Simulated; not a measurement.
# CaMn2As2 (P-3m1): from the first guess to the electronic structure, part 2 of 2

Aim: bring CaMn2As2 (P-3m1) to zero pressure, then compute its bands, density of states and charges.

DFT PBE, scalar-relativistic, plane waves, PAW. Spin polarisation is switched off on purpose; where the compound carries moments, volume, stiffness and gap are then not the real material's.

**5. The electronic structure**

The input, input.yaml:

```yaml
crystal:
  lattice:
    - [3.8402729495, 0.0, 0.0]
    - [-1.9201364748, 3.3257739317, 0.0]
    - [0.0, 0.0, 7.1013607363]
  atoms:
    - { symbol: Ca, position: [0.0, 0.0, 0.0] }
    - { symbol: Mn, position: [0.3333333333, 0.6666666667, 0.5890849242] }
    - { symbol: Mn, position: [0.6666666667, 0.3333333333, 0.4109150758] }
    - { symbol: As, position: [0.6666666667, 0.3333333333, 0.7306200841] }
    - { symbol: As, position: [0.3333333333, 0.6666666667, 0.2693799159] }
basis:
  ecutwfc: 420
  ecutrho_ratio: 4
kpoints:
  mp_grid: { grid: [12, 12, 6] }
  band_path:
    path:
      - [[0.0, 0.0, 0.0], [0.5, 0.0, 0.0], [0.33333333, 0.33333333, 0.0], [0.0, 0.0, 0.0], [0.0, 0.0, 0.5], [0.5, 0.0, 0.5], [0.33333333, 0.33333333, 0.5], [0.0, 0.0, 0.5]]
      - [[0.5, 0.0, 0.5], [0.5, 0.0, 0.0]]
      - [[0.33333333, 0.33333333, 0.5], [0.33333333, 0.33333333, 0.0]]
    npoints: 14
hamiltonian:
  xc: pbe
scf:
  occupations: { method: gaussian, width: 0.05 }
  n_extra_bands: 21
output:
  forces: true
  stress: true
  eigenvalues: true
  populations: true
  dos: { projected: true, de: 0.02, nscf_kmesh: { grid: [18, 18, 9] } }
  bader: true
```

Run with:

```
$ dft run input.yaml --threads 1 --pin off --max-ram 2560MiB --backend cpu --events-out ev --progress --plain --runs-dir out
```

Standard output:

```text
Warning: RAYON_NUM_THREADS=1 ignored (pool sized by the plan → 1); use --threads N
scf.n_extra_bands = 21 over 35 filled bands (N_el = 70.0): the run solves 56 bands
Engine: dft, x86_64-unknown-linux-gnu
Pseudopotentials: kind: paw
Pseudopotential: Ca, paw, valence charge 10, recommended cutoff 420 eV (normal), Ca.paw
Pseudopotential: Mn, paw, valence charge 15, recommended cutoff 420 eV (normal), Mn.paw
Pseudopotential: As, paw, valence charge 15, recommended cutoff 420 eV (normal), As.paw
Functional definition: PBE
  parameter kappa = 0.804
  parameter beta = 0.06672455060314922
  exchange = pbe_x(kappa = kappa, mu = beta*pi^2/3)
  correlation = pbe_c(beta = beta)
Crystal: 5 atoms, lattice volume = 90.698 Å³
Basis set: ecut = 420 eV, 1787 PW (Γ), exchange–correlation on 54×54×96 points (8 copies of the dense FFT grid, shifted against one another)
Bands: 56, of which v1, the nominal top of the filled ones, is band 35 counted from 1 (34 counted from 0)
Symmetry: 12 space group operations
Space group: P-3m1 (ITA 164), of the structure as read, at distance tolerance 4.5e-5 Å
k-points: 100 of 864
Non-local potential: Ca, projectors of the file, l = 0: 3, l = 1: 2, l = 2: 2
Non-local potential: Mn, projectors of the file, l = 0: 3, l = 1: 2, l = 2: 3, l = 3: 1
Non-local potential: As, projectors of the file, l = 0: 2, l = 1: 2, l = 2: 3, l = 3: 1
PAW form: soft (Blöchl's): semilocal exchange-correlation on the pseudo side does not see the compensation charge
PAW one-centre angular grid: Ca, 110 points (default); XC on 64 Gauss nodes
PAW one-centre angular grid: Mn, 590 points (default); XC on 64 Gauss nodes
PAW one-centre angular grid: As, 590 points (default); XC on 64 Gauss nodes
Initial density: superposition of atomic densities (neutral atoms: chi_scale 0, normalization atom), corrected by the library's trained network
Initial wavefunctions: pseudopotential atomic-orbital guess
Functional: x = pbe(κ = 0.804, μ = 0.2195149727645171), c = pbe(β = 0.06672455060314922)
SCF iter   1: F=—  HF=-19328.481796 eV  |F-HF|=—  |Δ(HF+E_count)|=         —  Δρ=1.10e-2  dr2=3.86e-1  ethr=1.77e-3  ⟨swp⟩=6.5  Hψ=24401  notcnv=0  defer=607
preconditioner: auto → Kerker (q_TF=auto, 2.613 Å⁻¹)  [metal: Δε(μ)=0.014 eV  Ē_g=13.179 eV  σ=0.050 eV  W_gap=0.16  n_scr=34 (ndim 8)  ℏωp=22.1 eV  f_vac=0.000  D(μ)=5.07/eV (n_scr^D=36)]
SCF iter   2: F=—  HF=-19328.469089 eV  |F-HF|=—  |Δ(HF+E_count)|=   1.27e-2  Δρ=3.62e-3  dr2=6.22e-2  ethr=5.52e-4  ⟨swp⟩=2.0  Hψ=6810  notcnv=0  defer=862
SCF iter   3: F=—  HF=-19328.464051 eV  |F-HF|=—  |Δ(HF+E_count)|=   5.04e-3  Δρ=1.87e-3  dr2=1.81e-2  ethr=8.88e-5  ⟨swp⟩=2.0  Hψ=4519  notcnv=0  defer=1452
SCF iter   4: F=—  HF=-19328.462277 eV  |F-HF|=—  |Δ(HF+E_count)|=   1.77e-3  Δρ=5.43e-4  dr2=1.46e-3  ethr=2.58e-5  ⟨swp⟩=1.7  Hψ=4372  notcnv=0  defer=1452
SCF iter   5: F=—  HF=-19328.462086 eV  |F-HF|=—  |Δ(HF+E_count)|=   1.91e-4  Δρ=2.69e-4  dr2=1.28e-4  ethr=2.09e-6  ⟨swp⟩=2.1  Hψ=4992  notcnv=0  defer=1452
SCF iter   6: F=—  HF=-19328.462077 eV  |F-HF|=—  |Δ(HF+E_count)|=   9.03e-6  Δρ=1.23e-4  dr2=1.98e-5  ethr=1.82e-7  ⟨swp⟩=2.0  Hψ=6585  notcnv=0  defer=1452
SCF iter   7: F=—  HF=-19328.462056 eV  |F-HF|=—  |Δ(HF+E_count)|=   2.03e-5  Δρ=6.96e-5  dr2=5.56e-6  ethr=2.83e-8  ⟨swp⟩=2.0  Hψ=6672  notcnv=0  defer=1452
SCF iter   8: F=—  HF=-19328.462057 eV  |F-HF|=—  |Δ(HF+E_count)|=   9.52e-7  Δρ=1.55e-5  dr2=2.60e-7  ethr=7.95e-9  ⟨swp⟩=2.0  Hψ=5123  notcnv=0  defer=1452
SCF iter   9: F=-19328.462057 eV  HF=-19328.462057 eV  |F-HF|=2.18e-10  |Δ(HF+E_count)|=   8.99e-8  Δρ=4.14e-6  dr2=2.25e-8  ethr=1.43e-10  ⟨swp⟩=10.7  Hψ=30291  notcnv=0
SCF 1 converged in 9 iterations: F = -19328.462057 eV  dr2 = 2.25e-8
NSCF: frozen V_eff on 129 k-points
NSCF: frozen V_eff on 293 k-points
SCF converged after 9 iterations
Free energy (F): -19328.462057 eV
Harris-Foulkes:  -19328.462057 eV  (|F-HF|=2.18e-10)
Internal energy: -19328.456763 eV  (E = F + TS)
E sigma→0 (E₀):  -19328.459410 eV
Entropy (-TS):   -0.005295 eV (-1.059 meV/atom)
Fermi energy:    12.232987 eV
--- Per-component energies (eV) ---
  E_band       = -1053.573454
  E_kinetic    = 1106.041424
  E_local      = -9636.021009  (includes V_loc(G=0)·N_el)
  E_nonlocal   = -795.404227
  E_hartree    = 4549.096804
  E_xc         = -526.841808
  E_vxc        = -626.082722  (∫ρ·V_xc dr)
  E_paw        = -7129.646458  (= ΣΔE_a)
  E_vpaw       = -200.310896  (= ΣTr[D̂ρ^β])
  E_aug_tail   = -0.000007  (compensation charges beyond the density's cutoff)
  E_ewald      = -6895.681481
  E_smearing   = -0.005295  (= −TS)
  E_closure    = 0.000000  (closes the sum)
  Σ components = -19328.462057   (vs F -19328.462057, Δ=0.00e0)
--- Forces (eV/Å), atoms counted from 1 ---
  atom   1  Ca    -0.00000000     0.00000000     0.00000000
  atom   2  Mn    -0.00000000     0.00000000    -0.00090873
  atom   3  Mn     0.00000000    -0.00000000     0.00090873
  atom   4  As     0.00000000    -0.00000000    -0.00055260
  atom   5  As    -0.00000000     0.00000000     0.00055260
  max |Σ_I F_I| component: 5.78e-19 eV/Å
--- Stress (GPa, compression-positive) ---
        0.005947      -0.000000      -0.000000
       -0.000000       0.005947      -0.000000
       -0.000000      -0.000000      -0.013303
  P = ⅓ Tr σ = -0.0005 GPa (-0.005 kbar)
--- Band table (eV; the first three rows and the last of 100) ---
  k-point 0: bands = ["-66.8319", "-66.7761", "-35.6974", "-35.6974", "-35.5596", "-35.5514", "-35.5514", "-35.4866", "-28.7445", "-23.1477", "-23.1460", "-23.1460", "-23.1447", "-23.1447", "-23.1439", "-23.1295", "-23.1295", "-23.1290", "-23.1290", "-9.8348", "-9.7446", "-9.7446", "-0.1604", "0.9535", "6.8426", "8.6238", "9.0203", "9.0203", "9.4763", "9.4763", "11.1442", "11.1442", "11.9452", "12.3800", "12.3800", "13.6718", "13.6718", "13.8651", "14.4005", "14.9903", "14.9903", "15.6069", "15.6069", "15.7626", "16.7454", "16.7454", "17.4544", "20.1148", "20.1148", "20.4004", "21.4034", "21.4034", "21.6752", "21.7155", "24.6045", "24.7351"]
  k-point 1: bands = ["-66.8319", "-66.7761", "-35.6974", "-35.6974", "-35.5596", "-35.5514", "-35.5514", "-35.4866", "-28.7445", "-23.1478", "-23.1460", "-23.1460", "-23.1447", "-23.1447", "-23.1439", "-23.1295", "-23.1295", "-23.1290", "-23.1290", "-9.8350", "-9.7446", "-9.7446", "-0.1089", "0.8763", "6.9621", "8.5570", "8.9935", "8.9935", "9.5031", "9.5031", "11.1826", "11.1826", "11.9587", "12.3615", "12.3615", "13.2212", "13.6398", "13.6398", "14.8623", "14.8623", "15.1237", "15.6318", "15.6318", "15.9373", "16.9772", "16.9772", "17.2492", "19.9942", "19.9942", "20.2249", "21.2973", "21.2973", "21.4763", "21.9565", "24.4005", "24.6964"]
  k-point 2: bands = ["-66.8319", "-66.7760", "-35.6974", "-35.6974", "-35.5596", "-35.5514", "-35.5514", "-35.4866", "-28.7444", "-23.1478", "-23.1459", "-23.1459", "-23.1448", "-23.1448", "-23.1438", "-23.1294", "-23.1294", "-23.1291", "-23.1291", "-9.8355", "-9.7446", "-9.7446", "0.0253", "0.6923", "7.2490", "8.3729", "8.9475", "8.9475", "9.5490", "9.5490", "11.2658", "11.2658", "12.0020", "12.3227", "12.3227", "12.6216", "13.5628", "13.5628", "14.6779", "14.6779", "15.6646", "15.6646", "15.7212", "16.5674", "16.8769", "17.4671", "17.4671", "19.5950", "19.5950", "19.6838", "21.2636", "21.2636", "21.2737", "22.0974", "24.3049", "24.3049"]
  k-point 99: bands = ["-66.8038", "-66.8038", "-35.7237", "-35.6713", "-35.6713", "-35.5306", "-35.4787", "-35.4787", "-28.7293", "-23.1469", "-23.1469", "-23.1452", "-23.1451", "-23.1439", "-23.1439", "-23.1288", "-23.1287", "-23.1287", "-23.1285", "-9.8607", "-9.8607", "-9.7836", "1.3730", "1.3730", "7.6930", "7.6930", "7.9861", "8.4407", "9.3443", "9.3443", "10.5904", "10.6587", "11.0448", "11.0448", "12.1657", "12.3687", "12.3687", "12.9684", "12.9684", "13.8096", "15.4915", "15.4915", "16.5020", "17.7025", "17.7025", "18.0160", "18.8122", "18.8122", "19.4895", "21.4915", "21.4915", "22.0037", "22.9489", "23.9363", "23.9363", "25.5267"]
--- Löwdin populations: 5 sites ---
  site symbol       q [e]
     0     Ca      8.4047
     1     Mn     14.6165
     2     Mn     14.6165
     3     As     15.7699
     4     As     15.7699
  spilling = 0.011750 (of n_electrons = 70.000000)
--- Bader charges: 5 sites ---
  site symbol  charge [e]  shift [e]
     0     Ca      1.3238     0.0002
     1     Mn      0.3956     0.0007
     2     Mn      0.3956     0.0007
     3     As     -1.0574     0.0006
     4     As     -1.0574     0.0006
  estimated error of the sums over rays = 6.8e-4 e
```

Run time: 1.7 min. Hardware: 1 thread of Intel Xeon Platinum 8488C (Sapphire Rapids), shared host; peak memory 1.1 GiB.

In short: volume 18.140 Å³/atom, pressure 0.00 GPa, metallic.

From the band file, the three levels under and over the Fermi level at the path's corners (eV, zero at the Fermi level):

```csv
point,filled,empty
Γ,-1.09 -1.09 -0.29,0.15 0.15 1.44
M,-0.71 -0.24 -0.16,0.24 0.51 0.79
K,-1.58 -1.10 -1.10,0.01 0.16 0.16
A,-0.92 -0.92 -0.18,0.07 0.07 0.14
L,-1.17 -0.96 -0.24,0.30 0.32 0.49
H,-1.19 -1.19 -0.07,0.14 0.14 0.73
```

Bands that cross the Fermi level on the path (counted from 0), with the number of crossings: 33: 4, 34: 7, 35: 5.

The density of states, summed over windows 1 eV wide (Fermi level at zero):

```csv
from,to,total,Mn 3d,As 4p
-7,-6,0.00,0.00,0.00
-6,-5,0.36,0.04,0.24
-5,-4,3.42,0.62,2.15
-4,-3,4.73,1.67,2.75
-3,-2,3.49,1.21,2.09
-2,-1,5.33,4.43,0.49
-1,0,4.44,3.87,0.28
0,1,6.03,4.62,0.70
1,2,3.08,1.67,0.80
2,3,2.10,0.70,0.51
3,4,3.14,0.27,0.23
4,5,4.73,0.16,0.20
5,6,3.70,0.11,0.28
```

The projection uses the shells of the potentials' files: it has no valence p orbitals on Ca, Mn, nor d on Ca, so such weight is missing from the shares.

**6. Results**

What follows sums up all 2 parts. Changes of volume or cell count from the first structure of part 1.

```
                 quantity                                                                       value
              space group                                                             P-3m1 (No. 164)
        conventional cell  a = 3.840 Å, b = 3.840 Å, c = 7.101 Å, α = 90.00°, β = 90.00°, γ = 120.00°
                   volume                                                              18.140 Å³/atom
                 pressure                                                                    0.00 GPa
                      gap                                                                none (metal)
states at the Fermi level     about 5.6 (mean within 0.5 eV; 3.4 at the level itself) per eV per cell
            Bader charges                                              Ca +1.32; Mn +0.40; As -1.06 e
```

In words: Over the 2 runs shown the cell moved from 21.87 to 18.14 Å³/atom, a change of -17.1 %, where the pressure is zero within 0.01 GPa. Bands cross the Fermi level, so it is a metal at this level; the largest share of the states at the Fermi level is Mn 3d (93 % of the projected weight). The Bader partition leaves Ca most positive, at +1.32 e. Against the measured lattice constant a of CaMn2As2, 4.2376 Å (300 K; powder; “Antiferromagnetism in trigonal SrMn2As2 and CaMn2As2 single crystals”, 2016, arxiv:1605.02052), the calculated 3.840 Å is off by -9.4 %. The calculation is for 0 K without zero-point motion. Against the measured lattice constant c of CaMn2As2, 7.0331 Å (300 K; powder; “Antiferromagnetism in trigonal SrMn2As2 and CaMn2As2 single crystals”, 2016, arxiv:1605.02052), the calculated 7.101 Å is off by +1.0 %. Spin polarisation wasn't allowed in this run.
